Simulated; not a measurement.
# W: properties of a relaxed candidate, part 3 of 4

The task, for W: compute bands, density of states and charges, see how the gap depends on the level of theory and measure the bulk modulus from energies at several volumes.

DFT PBE, scalar-relativistic, plane waves, PAW. Earlier steps stand in the parts before.

### 11 The same system, input altered

File input.yaml:

```yaml
crystal:
  lattice:
    - [0.0, 2.2954922939, 2.2953054994]
    - [1.6230578483, 0.0, 2.2953054994]
    - [1.6230578483, 2.2954922939, 0.0]
  atoms:
    - { symbol: W, position: [0.0, 0.0, 0.0] }
basis:
  ecutwfc: 420
kpoints:
  mp_grid: { grid: [24, 24, 24] }
hamiltonian:
  xc: pbe
scf:
  occupations: { method: gaussian, width: 0.1 }
  convergence: { dr2_threshold: 0.0001 }
  algorithm: direct_min
output:
  forces: true
  eigenvalues: true
  stress: true
```

Command:

```console
> dft run input.yaml --threads 1 --pin off --max-ram 2560MiB --backend cpu --events-out ev --progress --plain --runs-dir out
```

The program printed, cut to the lines that bear on the results:

```text
Warning: scf.convergence.dr2_threshold = 1e-4 eV is looser than this run's default, which is 1e-7 eV or tighter. The error in the forces grows as the threshold's square root, so leave the key out unless less accurate forces are enough
Warning: output.stress: scf.convergence.dr2_threshold = 1e-4 eV is looser than the 1e-10 eV advised for a printed stress (1e-10 eV for each atom of the cell: 1). What an SCF threshold leaves in a stress goes as its square root, and in the free energy as the threshold itself, and one [...]
Warning: RAYON_NUM_THREADS=1 ignored (pool sized by the plan → 1); use --threads N
[...]
Pseudopotentials: kind: paw
[...]
Free energy (F): -10384.775976 eV
[...]
E sigma→0 (E₀):  -10384.775087 eV
Entropy (-TS):   -0.001778 eV (-1.778 meV/atom)
Fermi energy:    20.765288 eV
[...]
--- Forces (eV/Å), atoms counted from 1 ---
  atom   1  W      0.00000000     0.00000000     0.00000000
[...]
--- Stress (GPa, compression-positive) ---
      -15.638640       0.000000      -0.000000
        0.000000     -15.654742      -0.000000
       -0.000000      -0.000000     -15.634510
  P = ⅓ Tr σ = -15.6426 GPa (-156.426 kbar)
--- Band table (eV; the first three rows and the last of 1963) ---
  k-point 0: bands = ["-53.4735", "-17.1730", "-17.1729", "-17.1728", "11.5373", "19.6205", "19.6209", "19.6218", "22.8123", "22.8127", "35.0700"]
[...]
```

Run time: 62 s. Hardware: 1 thread of Arm Neoverse N1, shared host; peak memory 0.91 GiB.

### 12 Can this result be trusted?

The program finished normally, with warnings (force scf threshold loose, stress scf threshold loose). Its log warns: «scf.convergence.dr2_threshold = 1e-4 eV is looser than this run's default, which is 1e-7 eV or tighter. The error in the forces grows as the threshold's square root ...»

The threshold asked is loose, but the program put off the close and ended at dr2 = 4.6e-7, so little accuracy was lost here.

To undo it: delete scf.convergence.dr2_threshold (the default then holds).

| run | ending | energy change | pressure (GPa) | gap (eV) | force (eV/Å) | cycles | time |
| --- | --- | --- | --- | --- | --- | --- | --- |
| step 10 | converged | 0 | -15.6 | 0.00 | 0.00 | - | 94 s |
| altered | converged | 0.0 meV/atom | -15.6 | 0.00 | 0.00 | 3 | 62 s |

The changed convergence setting and solver doesn't alter the result here (within 0.5 meV/atom).

### 13 Point at V/V0 = 0.91

File input.yaml:

```yaml
crystal:
  lattice:
    - [0.0, 2.1816630766, 2.1814855449]
    - [1.5425734114, 0.0, 2.1814855449]
    - [1.5425734114, 2.1816630766, 0.0]
  atoms:
    - { symbol: W, position: [0.0, 0.0, 0.0] }
basis:
  ecutwfc: 420
kpoints:
  mp_grid: { grid: [24, 24, 24] }
hamiltonian:
  xc: pbe
scf:
  occupations: { method: gaussian, width: 0.1 }
output:
  forces: true
  stress: true
  eigenvalues: true
relax:
  adjacent_minimum: "off"
  f_tol: 0.01
  max_steps: 30
  cell: { stress_tol: 0.1, fix: [volume] }
```

Command:

```console
> dft run input.yaml --threads 1 --pin off --max-ram 2560MiB --backend cpu --events-out ev --progress --plain --runs-dir out
```

The program printed:

```text
Warning: RAYON_NUM_THREADS=1 ignored (pool sized by the plan → 1); use --threads N
[... 8 set-up lines as earlier in the session ...]
Crystal: 1 atoms, lattice volume = 14.683 Å³
Basis set: ecut = 420 eV, 321 PW (Γ), exchange–correlation on 48×36×36 points (8 copies of the dense FFT grid, shifted against one another)
Bands: 11, of which v1, the nominal top of the filled ones, is band 7 counted from 1 (6 counted from 0)
[... 1 set-up line as earlier in the session ...]
Space group: Fmmm (ITA 69), of the structure as read, at distance tolerance 2.4e-5 Å
k-points: 1963 of 13824
[... 6 set-up lines as earlier in the session ...]
SCF iter   1: F=—  HF=-10384.680897 eV  |F-HF|=—  |Δ(HF+E_count)|=         —  Δρ=1.91e-3  dr2=1.56e-4  ethr=1.77e-3  ⟨swp⟩=5.0  Hψ=113247  notcnv=0
preconditioner: auto → none  [metal: Δε(μ)=0.030 eV  Ē_g=9.805 eV  σ=0.100 eV  W_gap=0.17  n_scr=0 (ndim 8)  ℏωp=23.7 eV  f_vac=0.000  D(μ)=0.36/eV (n_scr^D=0)]
SCF iter   2: F=—  HF=-10384.680635 eV  |F-HF|=—  |Δ(HF+E_count)|=   2.63e-4  Δρ=9.88e-4  dr2=4.37e-5  ethr=1.12e-6  ⟨swp⟩=2.6  Hψ=50700  notcnv=0
SCF iter   3: F=—  HF=-10384.680665 eV  |F-HF|=—  |Δ(HF+E_count)|=   3.02e-5  Δρ=3.26e-4  dr2=1.32e-5  ethr=3.12e-7  ⟨swp⟩=2.0  Hψ=35255  notcnv=0
SCF iter   4: F=—  HF=-10384.680660 eV  |F-HF|=—  |Δ(HF+E_count)|=   4.45e-6  Δρ=1.88e-4  dr2=4.31e-6  ethr=9.43e-8  ⟨swp⟩=1.6  Hψ=27491  notcnv=0
SCF iter   5: F=—  HF=-10384.680658 eV  |F-HF|=—  |Δ(HF+E_count)|=   1.98e-6  Δρ=5.30e-5  dr2=3.37e-7  ethr=3.08e-8  ⟨swp⟩=2.0  Hψ=34222  notcnv=0
SCF iter   6: F=-10384.680658 eV  HF=-10384.680658 eV  |F-HF|=5.71e-8  |Δ(HF+E_count)|=   1.18e-7  Δρ=2.39e-5  dr2=7.01e-8  ethr=7.14e-10  ⟨swp⟩=5.1  Hψ=99520  notcnv=0
SCF 1 converged in 6 iterations: F = -10384.680658 eV  dr2 = 7.01e-8
relax step   1: F+E_penalty+E_count = -10384.68065828 eV  Δ(F+E_penalty+E_count) = +0.000e0 eV  max|allowed force component| = 0.000e0 eV/Å  Δτ_max = 0.0000 Å  P = +34.652 GPa  Ω = 14.683 Å³  fix = [volume]  reactions: volume +34.652 GPa  (6 SCF iters, dr2 threshold 1.00e-7 eV, accepted)
[... 2 set-up lines as earlier in the session ...]
iter 1 solved again at ethr=5.80e-8 eV; its pass at ethr=3.10e-3 eV (dr2=8.12e-6 eV) is discarded
SCF iter   1: F=—  HF=-10384.680657 eV  |F-HF|=—  |Δ(HF+E_count)|=         —  Δρ=2.39e-5  dr2=6.95e-8  ethr=5.80e-8  ⟨swp⟩=3.0  Hψ=172903  notcnv=0
preconditioner: auto → none  [metal: Δε(μ)=0.030 eV  Ē_g=9.808 eV  σ=0.100 eV  W_gap=0.17  n_scr=0 (ndim 8)  ℏωp=23.7 eV  f_vac=0.000  D(μ)=0.36/eV (n_scr^D=0)]
SCF iter   2: F=—  HF=-10384.680658 eV  |F-HF|=—  |Δ(HF+E_count)|=   1.02e-6  Δρ=5.06e-6  dr2=1.77e-9  ethr=4.96e-10  ⟨swp⟩=2.0  Hψ=32807  notcnv=0
SCF iter   3: F=-10384.680658 eV  HF=-10384.680658 eV  |F-HF|=2.18e-11  |Δ(HF+E_count)|=  5.28e-10  Δρ=1.30e-6  dr2=3.70e-11  ethr=1.00e-12  ⟨swp⟩=4.6  Hψ=106864  notcnv=0
SCF 2 converged in 3 iterations: F = -10384.680658 eV  dr2 = 3.70e-11
relax step   2: F+E_penalty+E_count = -10384.68065831 eV  Δ(F+E_penalty+E_count) = -2.424e-8 eV  max|allowed force component| = 0.000e0 eV/Å  Δτ_max = 0.0000 Å  P = +34.654 GPa  Ω = 14.683 Å³  fix = [volume]  reactions: volume +34.654 GPa  stress off target by 1.93e-2 GPa on what of the cell is left free  SCF on the basis re-selected at this cell (its energy is not comparable with the rows above)  (3 SCF iters)
basis re-selected at this cell: Δ(F+E_penalty+E_count) = -2.424e-8 eV, ΔP = +0.002 GPa vs the last step (what re-selecting the basis moved, of the pressure what is left beyond the Pulay correction that the steps carried, after the strain that the cell walked since its last selection, with what the two solves' SCF thresholds leave and, on support functions, any second-order correction that the steps lacked; it is no measure of the basis error at this ecutwfc). This SCF's stress stands 1.93e-2 GPa from its target on what of the cell is left free (relax.cell.stress_tol is 1.00e-1 GPa) and its largest allowed force component is 0.00e0 eV/Å (relax.f_tol is 1.00e-2 eV/Å): within both
SCF converged after 3 iterations
Free energy (F): -10384.680658 eV
Harris-Foulkes:  -10384.680658 eV  (|F-HF|=2.18e-11)
Internal energy: -10384.678865 eV  (E = F + TS)
E sigma→0 (E₀):  -10384.679762 eV
Entropy (-TS):   -0.001794 eV (-1.794 meV/atom)
Fermi energy:    24.735061 eV
--- Per-component energies (eV) ---
  E_band       = -53.884646
  E_kinetic    = 454.650951
  E_local      = -545.238314  (includes V_loc(G=0)·N_el)
  E_nonlocal   = 0.811334
  E_hartree    = 201.095523
  E_xc         = -268.543243
  E_vxc        = -240.913419  (∫ρ·V_xc dr)
  E_paw        = -8562.870589  (= ΣΔE_a)
  E_vpaw       = -125.386186  (= ΣTr[D̂ρ^β])
  E_aug_tail   = -0.000054  (compensation charges beyond the density's cutoff)
  E_ewald      = -1664.584474
  E_smearing   = -0.001794  (= −TS)
  E_closure    = -0.000000  (closes the sum)
  Σ components = -10384.680658   (vs F -10384.680658, Δ=0.00e0)
--- Forces (eV/Å), atoms counted from 1 ---
  atom   1  W      0.00000000     0.00000000     0.00000000
  max |Σ_I F_I| component: 7.89e-31 eV/Å
--- Stress (GPa, compression-positive) ---
       34.659846       0.000000      -0.000000
        0.000000      34.634654      -0.000000
       -0.000000      -0.000000      34.667337
  P = ⅓ Tr σ = 34.6539 GPa (346.539 kbar)
--- Band table (eV; the first three rows and the last of 1963) ---
  k-point 0: bands = ["-49.3727", "-12.8385", "-12.8384", "-12.8382", "14.6029", "23.2669", "23.2674", "23.2685", "27.0752", "27.0756", "39.3295"]
  k-point 1: bands = ["-49.3696", "-12.8695", "-12.8478", "-12.8386", "14.6963", "23.2092", "23.2559", "23.3582", "26.9751", "27.0752", "39.4136"]
  k-point 2: bands = ["-49.3602", "-12.9600", "-12.8755", "-12.8392", "14.9700", "23.0425", "23.2101", "23.6284", "26.7279", "27.0781", "39.6445"]
  k-point 1962: bands = ["-49.1834", "-14.4957", "-13.3690", "-12.8517", "17.8540", "20.6807", "25.6488", "27.0265", "28.1096", "31.5181", "36.3229"]
--- Relaxed structure (1 steps of the walk, 1 accepted, 1 SCFs on fresh bases) ---
  F+E_penalty+E_count = -10384.68065831 eV   max|allowed force component| = 0.000e0 eV/Å   (the final SCF, on the basis selected at the relaxed cell)
  cell:  # Å, volume = 14.6830 Å³
    - [0.0, 2.1816630766, 2.1814855449]
    - [1.5425734114, 0.0, 2.1814855449]
    - [1.5425734114, 2.1816630766, 0.0]
  atoms:
    - { symbol: W, position: [0.0, 0.0, 0.0] }
```

It took 85 s on 1 thread of Arm Neoverse N1, shared host; peak memory 0.65 GiB.

The steps of the relaxation:

| step | energy from step 1 (eV/cell) | largest force component (eV/Å) | pressure (GPa) | volume (Å³) |
| --- | --- | --- | --- | --- |
| 1 | 0.0000 | 0.0000 | 34.65 | 14.68 |
| 2 | 0.0000 | 0.0000 | 34.65 | 14.68 |

Step 1 is the start. Step 2 repeats the geometry before it on a plane-wave basis chosen anew for that cell, so its energy need not be comparable with the rows above.

Lengths and angles in the start's conventional setting:

|  | before | after | change |
| --- | --- | --- | --- |
| a (Å) | 3.085 | 3.085 | 0.0 % |
| b (Å) | 3.085 | 3.085 | 0.0 % |
| c (Å) | 3.085 | 3.085 | 0.0 % |
| volume (Å³/atom) | 14.68 | 14.68 | 0.0 % |
| shortest distance (Å) | 2.672 | 2.672 | 0.0 % |
| space group (0.01 Å) | Im-3m | Im-3m | same |

### 14 Changed: occupations.method fermi_dirac, occupations.width 0.001, accuracy medium, ecutwfc left out

File input.yaml:

```yaml
crystal:
  lattice:
    - [0.0, 2.1816630766, 2.1814855449]
    - [1.5425734114, 0.0, 2.1814855449]
    - [1.5425734114, 2.1816630766, 0.0]
  atoms:
    - { symbol: W, position: [0.0, 0.0, 0.0] }
kpoints:
  mp_grid: { grid: [24, 24, 24] }
hamiltonian:
  xc: pbe
scf:
  occupations: { method: fermi_dirac, width: 0.001 }
output:
  forces: true
  eigenvalues: true
  stress: true
accuracy: medium
```

Command:

```console
> dft run input.yaml --threads 1 --pin off --max-ram 2560MiB --backend cpu --events-out ev --progress --plain --runs-dir out
```

The program printed, cut to the lines that bear on the results:

```text
Warning: RAYON_NUM_THREADS=1 ignored (pool sized by the plan → 1); use --threads N
[...]
[... 3 set-up lines as earlier in the session ...]
[...]
Crystal: 1 atoms, lattice volume = 14.683 Å³
Basis set: ecut = 420 eV, 321 PW (Γ), exchange–correlation on 48×36×36 points (8 copies of the dense FFT grid, shifted against one another)
[...]
Fermi energy:    24.718114 eV
[...]
--- Forces (eV/Å), atoms counted from 1 ---
  atom   1  W      0.00000000     0.00000000     0.00000000
[...]
--- Stress (GPa, compression-positive) ---
       34.648419       0.000000      -0.000000
        0.000000      34.642044      -0.000000
       -0.000000      -0.000000      34.645519
  P = ⅓ Tr σ = 34.6453 GPa (346.453 kbar)
--- Band table (eV; the first three rows and the last of 1963) ---
  k-point 0: bands = ["-49.3731", "-12.8388", "-12.8387", "-12.8386", "14.6029", "23.2667", "23.2672", "23.2683", "27.0750", "27.0755", "39.3296"]
[...]
```

Run time: 33 s. Hardware: 1 thread of Arm Neoverse N1, shared host; peak memory 0.59 GiB.

| run | ending | energy change | pressure (GPa) | gap (eV) | force (eV/Å) | cycles | time |
| --- | --- | --- | --- | --- | --- | --- | --- |
| step 13 | converged | 0 | 34.7 | 0.00 | 0.00 | - | 85 s |
| variant | converged | 0.0 meV/atom (σ→0) | 34.6 | 0.00 | 0.00 | 6 | 33 s |

Changing the smearing leaves the energy as it was (0.0 meV/atom).

(Continued in part 4 of 4.)
